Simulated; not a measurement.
# HgSe: response to strain

Aim: deform HgSe (equal xx and yy strain of +1 %) and compute stress, forces and field gradients with LAPW, PAW and all-electron datasets made for the crystal.

Computed with an electronic-structure code (DFT PBE, scalar-relativistic, unless a step's input says otherwise).

## Step 1: The system as given

It takes space group F-43m (No. 216, cubic). The conventional cell has a = 6.072 Å, b = 6.072 Å, c = 6.072 Å, α = 90.00°, β = 90.00°, γ = 90.00°. Hg (site symmetry -43m) is surrounded by 4 Se at 2.63 Å. Around Se (site symmetry -43m) lie 4 Hg at 2.63 Å.

As a file:

```xyz
2
Lattice="0.0000 3.0360 3.0360 3.0360 0.0000 3.0360 3.0360 3.0360 0.0000" Properties=species:S:1:pos:R:3 pbc="T T T"
Hg    0.0000    0.0000    0.0000
Se    4.5540    4.5540    4.5540
```

Atoms are numbered in the order of the input: Hg1, Se2.

## Step 2: After the deformation

Space group F-43m before, I-4m2 after.

## Step 3: Full-potential LAPW

The input, input.yaml:

```yaml
crystal:
  lattice:
    - [0.0, 3.06636, 3.036]
    - [3.06636, 0.0, 3.036]
    - [3.06636, 3.06636, 0.0]
  atoms:
    - { symbol: Hg, position: [0.0, 0.0, 0.0] }
    - { symbol: Se, position: [0.75, 0.75, 0.75] }
kpoints:
  mp_grid: { grid: [8, 8, 8] }
  band_path:
    path:
      - [0.0, 0.0, 0.0]
      - [0.0, 0.5, 0.5]
      - [0.25, 0.75, 0.5]
      - [0.0, 0.5, 0.0]
      - [0.0, 0.0, 0.0]
      - [0.5, 0.5, 0.0]
      - [0.3775125, 0.6224875, 0.0]
      - [-0.3775125, 0.3775125, 0.0]
      - [0.0, 0.0, 0.0]
    npoints: 5
scf:
  occupations: { method: fermi_dirac, width: 0.01 }
hamiltonian:
  xc: pbe
  pseudopotentials: { kind: all_electron, lapw: { basis_error: 0.0005 } }
output:
  forces: true
  stress: true
  eigenvalues: true
```

On the command line:

```console
> dft run input.yaml --threads 1 --pin off --max-ram 3072MiB --backend cpu --events-out ev --progress --plain --runs-dir out
```

## Step 4: Frozen-core PAW

The input, input.yaml:

```yaml
crystal:
  lattice:
    - [0.0, 3.06636, 3.036]
    - [3.06636, 0.0, 3.036]
    - [3.06636, 3.06636, 0.0]
  atoms:
    - { symbol: Hg, position: [0.0, 0.0, 0.0] }
    - { symbol: Se, position: [0.75, 0.75, 0.75] }
kpoints:
  mp_grid: { grid: [8, 8, 8] }
scf:
  occupations: { method: fermi_dirac, width: 0.01 }
hamiltonian:
  xc: pbe
  pseudopotentials: { kind: paw }
output:
  forces: true
  stress: true
  eigenvalues: true
  efg: { contact_densities: true }
  write_density: true
  write_potential: true
  elf: true
  volumetric_format: npy
```

## Step 5: All-electron PAW on datasets made for the crystal

input.yaml: that of step 4 with these lines changed.

```diff
@@ -14,3 +14,3 @@
   xc: pbe
-  pseudopotentials: { kind: paw }
+  pseudopotentials: { kind: all_electron, datasets: crystal }
 output:
@@ -20,5 +20 @@
   efg: { contact_densities: true }
-  write_density: true
-  write_potential: true
-  elf: true
-  volumetric_format: npy
```

(Steps that only read results are left out.)

**Question.** What will these runs give? Wanted: pressure; largest shear or deviatoric stress.

As calculated:

| quantity | value |
| --- | --- |
| pressure | LAPW 3.66, PAW 3.65, crystal datasets 3.66 GPa |
| largest shear or deviatoric stress (LAPW) | 0.06 GPa |

**Reading.** The largest part of the stress beyond the pressure is 0.06 GPa in size, in the zz component; the atoms are carried along and not relaxed. No run of the undeformed cell stands beside it, so the pressure holds what the given cell had before the change. PAW: stress within 0.01 GPa of LAPW. Crystal datasets: stress within 0.01 GPa of LAPW. Spin-orbit coupling is left out, though the cell holds Hg; in elements this heavy it can shift bands and gaps by tenths of an eV.

Run times: 3 timed runs behind this (inputs of 2 atoms) took 11 to 75 s of wall time each, on one thread of Arm Neoverse V1. The hosts were shared, so the times are rough. The program was a development build.
